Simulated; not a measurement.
# GeCl₂ (quintet): trial inputs and their diagnosis

2 inputs are run for GeCl₂ (quintet) as typed; the log has to tell whether the result can be used and what must change.

Computed with an electronic-structure code, Gaussian basis. Level: the settings change from run to run.

29 further runs of the same task are left out: 2 for a known fault of the program, 13 that didn't finish, 14 set aside as unsound or not needed.

## Step 1: The geometry

The geometry is a PBE0/def2-TZVP stationary point (not a proven minimum) of the parent state, kept for this charge and spin. No spin-orbit coupling is included. The filled d shell of Ge may be among the frozen orbitals whatever the setting's name suggests; the logs give the count.

3 atoms, charge 0, spin multiplicity 5.

Atoms are counted from 1 here; the program's logs count them from 0.

Bond lengths: Cl1–Ge2 2.152 Å, Ge2–Cl3 2.152 Å. Angles: Cl1–Ge2–Cl3 118.7°.

## Step 2: Try 1

in.yaml reads:

```yaml
crystal:
  periodic: [false, false, false]
  atoms:
    - {symbol: Cl, position_ang: [0.000000, -0.554943, 1.851052]}
    - {symbol: Ge, position_ang: [0.000000, 0.541696, 0.000000]}
    - {symbol: Cl, position_ang: [0.000000, -0.554943, -1.851052]}
basis:
  gaussian: {orbitals: cc-pVDZ}
magnetization: {spin_polarized: false, initial_magnetization: 10}
correlation: {method: ccsd_t, electrons: outside_noble_gas}
scf: {lower_state_search: off}
```

Started as:

```sh
$ dft run in.yaml --threads 1 --pin off --events-out ev --progress --plain --max-ram 2393MiB
```

What it wrote:

```text
Functional definition: HF
  name "HF"
  cite "Fock, Z. Phys. 61, 126 (1930) doi:10.1007/BF01340294"
  parent pbe
  exchange = exact_x
  correlation = 0
these checks for a lower state are left out or cut short: stability, starts, cluster_reference, orbital_swaps, neighbouring_geometries, increment
717 factors; integrals over basis functions are off by at most 6.1e-4 eV
mean field evaluation 1: about -81430.6166 eV, gradient 3.4e1 eV
mean field evaluation 2: about -81430.7432 eV, gradient 3.4e1 eV
mean field evaluation 4: about -81438.4355 eV, gradient 2.3e0 eV
mean field evaluation 8: about -81438.5254 eV, gradient 5.4e-2 eV
mean field -81438.52545910 eV, -2992.8106096069 hartree, gradient 2.0e-6 eV, S^2 30.000000; 0 other end points of the search recorded, 0 dependent functions left out
24 core orbitals not correlated: weight in the atoms' cores, before any rotation towards them, 0.985 or more for the frozen orbitals, at most 0.013 for the correlated occupied ones
reference -81438.52545910 eV, -2992.8106096069 hartree; 14, 4 occupied and 25, 35 virtual orbitals, 717 factors
second order -6.16331387 eV of doubles, -0.13168168 eV of singles
cycle   1  -7.17288638 eV  change   -8.8e-1 eV  update   6.9e-2
cycle   2  -7.45904355 eV  change   -2.9e-1 eV  update   2.7e-2
cycle   3  -7.48202487 eV  change   -2.3e-2 eV  update   1.1e-2
cycle   4  -7.47905225 eV  change    3.0e-3 eV  update   4.6e-3
cycle   5  -7.47770939 eV  change    1.3e-3 eV  update   2.3e-3
cycle   6  -7.47780910 eV  change   -1.0e-4 eV  update   1.0e-3
cycle   7  -7.47771285 eV  change    9.6e-5 eV  update   6.9e-4
cycle   8  -7.47779354 eV  change   -8.1e-5 eV  update   4.7e-4
cycle   9  -7.47783712 eV  change   -4.4e-5 eV  update   3.8e-4
cycle  10  -7.47788486 eV  change   -4.8e-5 eV  update   2.7e-4
cycle  11  -7.47793269 eV  change   -4.8e-5 eV  update   1.2e-4
cycle  12  -7.47791369 eV  change    1.9e-5 eV  update   4.9e-5
cycle  13  -7.47790587 eV  change    7.8e-6 eV  update   2.7e-5
cycle  14  -7.47788626 eV  change    2.0e-5 eV  update   1.5e-5
perturbative correction -0.13176027 eV, -0.0048421005 hartree
Total energy: -81446.13510563 eV, -2993.0902589588 hartree
Checks for a lower state left out: stability, starts, cluster_reference, orbital_swaps, neighbouring_geometries, increment
```

It took 2 s on 1 thread of Arm Neoverse V2, shared host.

**Diagnosis.** The run converged, which proves nothing about the input. Far too many unpaired electrons are asked for. Its energy belongs to the state of multiplicity 11, not to the quintet that was meant. Fix: set initial_magnetization to that of the wanted state.

## Step 3: Try 2

in.yaml reads:

```yaml
crystal:
  periodic: [false, false, false]
  atoms:
    - {symbol: Cl, position_ang: [0.000000, -0.554943, 1.851052]}
    - {symbol: Ge, position_ang: [0.000000, 0.541696, 0.000000]}
    - {symbol: Cl, position_ang: [0.000000, -0.554943, -1.851052]}
basis:
  gaussian: {orbitals: cc-pVDZ}
magnetization: {spin_polarized: false, initial_magnetization: 4}
correlation: {active_space: {window: {electrons: 2, orbitals: 1}}}
scf: {lower_state_search: full}
```

Same command.

What it wrote:

```text
Functional definition: HF
  name "HF"
  cite "Fock, Z. Phys. 61, 126 (1930) doi:10.1007/BF01340294"
  parent pbe
  exchange = exact_x
  correlation = 0
717 factors; integrals over basis functions are off by at most 6.1e-4 eV
mean field evaluation 1: about -81472.1765 eV, gradient 8.6e0 eV
mean field evaluation 2: about -81472.1877 eV, gradient 8.6e0 eV
mean field evaluation 4: about -81473.1841 eV, gradient 1.3e0 eV
mean field evaluation 8: about -81473.2890 eV, gradient 1.9e-1 eV
mean field evaluation 16: about -81473.2930 eV, gradient 1.3e-2 eV
mean field evaluation 32: about -81473.1943 eV, gradient 2.6e0 eV
mean field evaluation 64: about -81472.4215 eV, gradient 3.7e-3 eV
mean field evaluation 96: about -81473.8928 eV, gradient 9.6e-2 eV
mean field evaluation 128: about -81473.8858 eV, gradient 3.8e-6 eV
mean field evaluation 160: about -81472.2556 eV, gradient 6.1e0 eV
mean field evaluation 192: about -81473.8929 eV, gradient 2.3e-3 eV
mean field evaluation 224: about -81473.8858 eV, gradient 1.7e-3 eV
mean field evaluation 256: about -81473.2257 eV, gradient 6.2e-1 eV
mean field evaluation 288: about -81440.7869 eV, gradient 1.3e2 eV
mean field evaluation 320: about -81439.2701 eV, gradient 7.8e1 eV
mean field evaluation 352: about -81472.9197 eV, gradient 1.8e0 eV
mean field evaluation 384: about -81472.9514 eV, gradient 2.2e-3 eV
mean field evaluation 416: about -81473.6486 eV, gradient 4.0e0 eV
mean field evaluation 448: about -81472.5104 eV, gradient 3.2e-6 eV
mean field -81473.89289877 eV, -2994.1103390418 hartree, gradient 2.4e-6 eV, S^2 6.000000; 27 other end points of the search recorded, 0 dependent functions left out
reference -81473.89289877 eV, -2994.1103390418 hartree; 35, 31 occupied and 28, 32 virtual orbitals, 717 factors
Error: 2 electrons in 1 orbitals form no window around the highest filled level of the reference
```

It took 22 s on 1 thread of Arm Neoverse V2, shared host.

**Diagnosis.** The run stopped with an error. The active window can't be built from these electrons and orbitals. Cure: choose counts that fit the spin, the electrons and the basis.

## Step 4: How the runs ended

```csv
try,level,ended,cause,time
1,CCSD(T) on ROHF/cc-pVDZ,converged,far too many unpaired electrons are asked for,2 s
2,"CASSCF(2,1)/cc-pVDZ",stopped by an error,the active window can't be built from these electrons and orbitals,22 s
```

1 converged, 1 stopped by an error. The input that converges on a wrong geometry or spin is the dangerous one: no error points at it, so geometry and ⟨S²⟩ have to be checked.
